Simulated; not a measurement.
# SiGeH6 (singlet): correlated methods under varied settings at distance Ge1–H5 along a hydrogen transfer = 1.917 Å, part 3 of 3

Gaussian basis; the settings change from run to run. Earlier steps stand in the parts before.

**4. CCSDT(Q)/B/STO-3G**

The input, in.yaml:

```yaml
crystal:
  periodic: [false, false, false]
  atoms:
    - {symbol: Ge, position_ang: [-0.961572, 0.016507, 0.000000]}
    - {symbol: H, position_ang: [-1.473022, 1.463106, 0.000001]}
    - {symbol: H, position_ang: [-1.473022, -0.706793, 1.252791]}
    - {symbol: H, position_ang: [-1.473022, -0.706793, -1.252792]}
    - {symbol: H, position_ang: [0.955428, 0.016507, 0.000000]}
    - {symbol: Si, position_ang: [2.395428, 0.016507, 0.000000]}
    - {symbol: H, position_ang: [3.007608, -0.857778, 1.090012]}
    - {symbol: H, position_ang: [3.007608, -0.857777, -1.090013]}
basis:
  gaussian: {orbitals: STO-3G, point_charges: [{charge: 1.00, position_ang: [5.800, 0.504, 0.505]}]}
magnetization: {spin_polarized: true, initial_magnetization: 0}
hamiltonian: {xc: {name: B3LYP}}
correlation: {method: ccsdt_q_b, electrons: outside_noble_gas}
accuracy: high
```

Run with:

```
$ dft run in.yaml --threads 1 --pin off --events-out ev --progress --plain --max-ram 2393MiB
```

The program printed:

```text
Functional definition: B3LYP
  name "B3LYP"
  cite "Stephens, Devlin, Chabalowski & Frisch, J. Phys. Chem. 98, 11623 (1994) doi:10.1021/j100096a001"
  cite "Becke, Phys. Rev. A 38, 3098 (1988) doi:10.1103/PhysRevA.38.3098"
  cite "Lee, Yang & Parr, Phys. Rev. B 37, 785 (1988) doi:10.1103/PhysRevB.37.785"
  cite "Vosko, Wilk & Nusair, Can. J. Phys. 58, 1200 (1980) doi:10.1139/p80-159"
  parameter a0 = 0.2
  parameter ax = 0.72
  parameter ac = 0.81
  exchange = (1 - a0 - ax)*slater_x + ax*b88_x + a0*exact_x
  correlation = (1 - ac)*vwn_rpa_c + ac*lyp_c
507 factors; integrals over basis functions are off by at most 5.0e-9 eV
mean field evaluation 1: about -63672.4670 eV, gradient 7.9e1 eV
mean field evaluation 2: about -63672.4399 eV, gradient 7.9e1 eV
mean field evaluation 4: about -63654.6139 eV, gradient 4.5e1 eV
mean field evaluation 8: about -63746.2679 eV, gradient 1.3e0 eV
mean field evaluation 16: about -63746.2766 eV, gradient 1.6e-3 eV
mean field evaluation 32: about -63746.3031 eV, gradient 2.4e-8 eV
mean field evaluation 64: about -63745.1132 eV, gradient 2.7e0 eV
mean field evaluation 96: about -63746.2806 eV, gradient 8.5e-1 eV
mean field -63746.30311596 eV, -2342.6334307154 hartree, gradient 8.3e-8 eV, S^2 0.256223; 5 other end points of the search recorded, 0 dependent functions left out
19 core orbitals not correlated: weight in the atoms' cores, before any rotation towards them, 0.856 or more for the frozen orbitals, at most 0.121 for the correlated occupied ones
reference -63692.15327673 eV, -2340.6434608277 hartree; 7, 7 occupied and 7, 7 virtual orbitals, 507 factors
second order -2.34735080 eV of doubles, -0.15585569 eV of singles
cycle   1  -3.16948539 eV  change   -6.6e-1 eV  update   8.2e-2
cycle   2  -3.62563914 eV  change   -4.6e-1 eV  update   4.2e-2
cycle   3  -3.65910002 eV  change   -3.3e-2 eV  update   2.2e-2
cycle   4  -3.68160072 eV  change   -2.3e-2 eV  update   1.8e-2
cycle   5  -3.69634099 eV  change   -1.5e-2 eV  update   1.6e-2
cycle   6  -3.71291822 eV  change   -1.7e-2 eV  update   1.4e-2
cycle   7  -3.75671430 eV  change   -4.4e-2 eV  update   1.2e-2
cycle   8  -3.76282288 eV  change   -6.1e-3 eV  update   7.5e-3
cycle   9  -3.77979456 eV  change   -1.7e-2 eV  update   3.2e-3
cycle  10  -3.77253281 eV  change    7.3e-3 eV  update   1.7e-3
cycle  11  -3.77830702 eV  change   -5.8e-3 eV  update   8.3e-4
cycle  12  -3.77752457 eV  change    7.8e-4 eV  update   2.8e-4
cycle  13  -3.77759559 eV  change   -7.1e-5 eV  update   8.7e-5
cycle  14  -3.77762198 eV  change   -2.6e-5 eV  update   3.7e-5
cycle  15  -3.77761353 eV  change    8.4e-6 eV  update   1.5e-5
cycle  16  -3.77759194 eV  change    2.2e-5 eV  update   6.8e-6
cycle  17  -3.77759064 eV  change    1.3e-6 eV  update   2.9e-6
cycle  18  -3.77759122 eV  change   -5.8e-7 eV  update   1.4e-6
cycle  19  -3.77759215 eV  change   -9.3e-7 eV  update   8.0e-7
cycle  20  -3.77759270 eV  change   -5.5e-7 eV  update   5.9e-7
cycle  21  -3.77759366 eV  change   -9.6e-7 eV  update   4.1e-7
cycle  22  -3.77759381 eV  change   -1.5e-7 eV  update   2.8e-7
cycle  23  -3.77759440 eV  change   -5.9e-7 eV  update   1.8e-7
cycle  24  -3.77759490 eV  change   -5.0e-7 eV  update   1.2e-7
cycle  25  -3.77759491 eV  change   -1.7e-8 eV  update   5.5e-8
cycle  26  -3.77759485 eV  change    5.8e-8 eV  update   3.3e-8
cycle  27  -3.77759412 eV  change    7.3e-7 eV  update   1.2e-7
cycle  28  -3.77759372 eV  change    4.0e-7 eV  update   5.2e-8
cycle  29  -3.77759364 eV  change    7.4e-8 eV  update   1.9e-8
cycle  30  -3.77759360 eV  change    4.2e-8 eV  update   1.1e-8
cycle  31  -3.77759359 eV  change    1.4e-8 eV  update   5.2e-9
cycle  32  -3.77759358 eV  change    4.2e-9 eV  update   2.0e-9
cycle  33  -3.77759358 eV  change   8.5e-11 eV  update  7.1e-10
perturbative correction -0.00778463 eV, -0.0002860798 hartree
Total energy: -63695.93865494 eV, -2340.7825709111 hartree
```

Run time: 14 s. Hardware: 1 thread of AMD EPYC 7R43, shared host.

From the report: ⟨S²⟩ of the determinant 0.256 (pure singlet: 0.00); correlation -3.7854 eV; T1 0.047; largest double amplitude 0.38. The orbitals are Kohn-Sham ones, so correlation energy and T1 don't compare with those on Hartree-Fock orbitals.

**5. CCSD/def2-SVP**

in.yaml: that of step 4 with these lines changed.

```diff
@@ -12,6 +12,7 @@
 basis:
-  gaussian: {orbitals: STO-3G, point_charges: [{charge: 1.00, position_ang: [5.800, 0.504, 0.505]}]}
-magnetization: {spin_polarized: true, initial_magnetization: 0}
+  gaussian: {orbitals: def2-SVP}
+magnetization: {spin_polarized: false}
 hamiltonian: {xc: {name: B3LYP}}
-correlation: {method: ccsdt_q_b, electrons: outside_noble_gas}
+correlation: {method: ccsd, electrons: valence}
 accuracy: high
+output: {forces: true}
```

Launched as before.

The program printed:

```text
Functional definition: B3LYP
  name "B3LYP"
  cite "Stephens, Devlin, Chabalowski & Frisch, J. Phys. Chem. 98, 11623 (1994) doi:10.1021/j100096a001"
  cite "Becke, Phys. Rev. A 38, 3098 (1988) doi:10.1103/PhysRevA.38.3098"
  cite "Lee, Yang & Parr, Phys. Rev. B 37, 785 (1988) doi:10.1103/PhysRevB.37.785"
  cite "Vosko, Wilk & Nusair, Can. J. Phys. 58, 1200 (1980) doi:10.1139/p80-159"
  parameter a0 = 0.2
  parameter ax = 0.72
  parameter ac = 0.81
  exchange = (1 - a0 - ax)*slater_x + ax*b88_x + a0*exact_x
  correlation = (1 - ac)*vwn_rpa_c + ac*lyp_c
1647 factors; integrals over basis functions are off by at most 9.7e-9 eV
mean field evaluation 1: about -64481.5280 eV, gradient 1.9e1 eV
mean field evaluation 2: about -64481.6134 eV, gradient 1.9e1 eV
mean field evaluation 4: about -64482.0139 eV, gradient 8.6e0 eV
mean field evaluation 8: about -64482.4102 eV, gradient 3.3e-1 eV
mean field evaluation 16: about -64482.4107 eV, gradient 4.9e-5 eV
mean field -64482.41073253 eV, -2369.6848866727 hartree, gradient 5.2e-8 eV, S^2 0.000000; 0 other end points of the search recorded, 0 dependent functions left out; unrestricted orbitals would lower it
mean field evaluation 32: about -64417.4281 eV, gradient 1.9e-1 eV
unrestricted determinant -64417.42840677 eV, -2367.2968302474 hartree, S^2 0.8243
14 core orbitals not correlated: weight in the atoms' cores, before any rotation towards them, 1.000 or more for the frozen orbitals, at most 0.000 for the correlated occupied ones
reference -64416.17894109 eV, -2367.2509132307 hartree; 12, 12 occupied and 54, 54 virtual orbitals, 1647 factors
second order -10.35661028 eV of doubles, -0.47917527 eV of singles
cycle   1  -10.88244300 eV  change   -6.6e-2 eV  update   1.0e-1
cycle   2  -11.35770942 eV  change   -4.8e-1 eV  update   3.9e-2
cycle   3  -11.46025954 eV  change   -1.0e-1 eV  update   2.0e-2
cycle   4  -11.45052014 eV  change    9.7e-3 eV  update   8.1e-3
cycle   5  -11.45343990 eV  change   -2.9e-3 eV  update   5.1e-3
cycle   6  -11.45098863 eV  change    2.5e-3 eV  update   2.8e-3
cycle   7  -11.45104436 eV  change   -5.6e-5 eV  update   1.4e-3
cycle   8  -11.45141692 eV  change   -3.7e-4 eV  update   4.3e-4
cycle   9  -11.45138147 eV  change    3.5e-5 eV  update   1.3e-4
cycle  10  -11.45131786 eV  change    6.4e-5 eV  update   3.6e-5
cycle  11  -11.45134578 eV  change   -2.8e-5 eV  update   1.3e-5
cycle  12  -11.45134375 eV  change    2.0e-6 eV  update   4.5e-6
cycle  13  -11.45134601 eV  change   -2.3e-6 eV  update   1.5e-6
cycle  14  -11.45134586 eV  change    1.4e-7 eV  update   5.5e-7
cycle  15  -11.45134512 eV  change    7.5e-7 eV  update   2.3e-7
cycle  16  -11.45134513 eV  change   -1.1e-8 eV  update   7.7e-8
cycle  17  -11.45134512 eV  change    6.2e-9 eV  update   5.4e-8
cycle  18  -11.45134517 eV  change   -5.0e-8 eV  update   3.6e-8
cycle  19  -11.45134433 eV  change    8.5e-7 eV  update   3.1e-7
cycle  20  -11.45134431 eV  change    2.0e-8 eV  update   1.5e-7
cycle  21  -11.45134411 eV  change    2.0e-7 eV  update   9.3e-8
cycle  22  -11.45134399 eV  change    1.2e-7 eV  update   3.2e-8
cycle  23  -11.45134402 eV  change   -2.8e-8 eV  update   1.3e-8
cycle  24  -11.45134403 eV  change   -1.1e-8 eV  update   5.2e-9
cycle  25  -11.45134403 eV  change   7.5e-10 eV  update  8.5e-10
the calculation of the forces begins
Total energy: -64427.63028512 eV, -2367.6717423618 hartree
Atom 0 at    -0.961572     0.016507     0.000000 Å, force    -0.085740    -0.785481    -0.000000 eV/Å
Atom 1 at    -1.473022     1.463106     0.000001 Å, force     0.390682     0.037421     0.000000 eV/Å
Atom 2 at    -1.473022    -0.706793     1.252791 Å, force     0.070251     0.027959     0.008775 eV/Å
Atom 3 at    -1.473022    -0.706793    -1.252792 Å, force     0.070251     0.027959    -0.008775 eV/Å
Atom 4 at     0.955428     0.016507     0.000000 Å, force    -3.670031     0.576454    -0.000000 eV/Å
Atom 5 at     2.395428     0.016507     0.000000 Å, force     4.479757    -0.072529     0.000000 eV/Å
Atom 6 at     3.007608    -0.857778     1.090012 Å, force    -0.627585     0.094109     0.129107 eV/Å
Atom 7 at     3.007608    -0.857777    -1.090013 Å, force    -0.627585     0.094109    -0.129107 eV/Å
Dipole moment:    -0.399079     0.056767    -0.000000 e Å
```

Run time: 42 s. Hardware: 1 thread of AMD EPYC 7R43, shared host; peak memory 0.48 GiB.

From the report: correlation -11.4513 eV; T1 0.013; largest double amplitude 0.21. The orbitals are Kohn-Sham ones, so correlation energy and T1 don't compare with those on Hartree-Fock orbitals.

**6. The runs in one table**

 † marks a result that the program doubts.

```tsv
level	correlated	functions	energy (eV)	time
CCSDT on RHF/STO-3G	valence	33	-63696.6204	4.7 s
MRCISD+Q(relaxed)(10,7)/STO-3G (mean of several states, beside a point charge) †	valence	33	-63692.5682	19 s
CCSDT(Q)/B/STO-3G (beside a point charge, on B3LYP orbitals)	outside noble gas	33	-63695.9387	14 s
CCSD/def2-SVP (on B3LYP orbitals)	valence	80	-64427.6303	42 s
```

**7. Results**

What follows sums up all 3 parts.

| quantity | value |
| --- | --- |
| runs | 4 |
| quickest | CCSDT on RHF/STO-3G, 4.7 s |
| slowest | CCSD/def2-SVP (on B3LYP orbitals), 42 s |

**Reading.** Total energies in different bases, with other cores or another treatment of relativity can't be set against each other. CCSD/def2-SVP (on B3LYP orbitals) took 9 times as long as CCSDT on RHF/STO-3G; the jobs differ in more than the method.
